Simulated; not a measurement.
**TePb2Se: equation of state with PBEsol**

The system is TePb2Se.

```
Pb Te Se
1.0
     2.24710    1.29736    7.33500
    -2.24710    1.29736    7.33500
     0.00000   -2.59473    7.33500
Pb Te Se
2 1 1
Direct
  0.25530 0.25530 0.25530
  0.74470 0.74470 0.74470
  0.50000 0.50000 0.50000
  0.00000 0.00000 0.00000
```

The cell comes from a database or a generator and needn't be the stable form of this composition.

```
Program             : unnamed code
Task                : equation of state
Functional          : PBEsol
Potentials or basis : all-electron LAPW, scalar-relativistic
Basis error allowed : 0.001 eV/atom
k mesh              : 7 × 7 × 7
Occupations         : fermi-dirac, width 0.05 eV
Spin                : no spin polarisation
```

* Equilibrium volume: 30.81 Å³/atom
* Bulk modulus at fixed shape and positions: 49 GPa
* Pressure derivative of the bulk modulus: 4.5

Energy against volume, from the lowest point:
```tsv
volume (Å³/atom)	energy (meV/atom)
30.151	2.24
30.793	0.00
31.434	1.86
32.076	7.37
32.717	16.15
33.359	27.84
34.000	42.12
```

All runs of the series together: 3.2 min on 2 threads of Arm Neoverse V2 (shared host).

Caveat: the cell was scaled at fixed shape and fractional positions, which overstates the stiffness of a crystal with free parameters, most of all of layers and chains. The run has no spin-orbit coupling, so splittings on Pb, Te are missing.
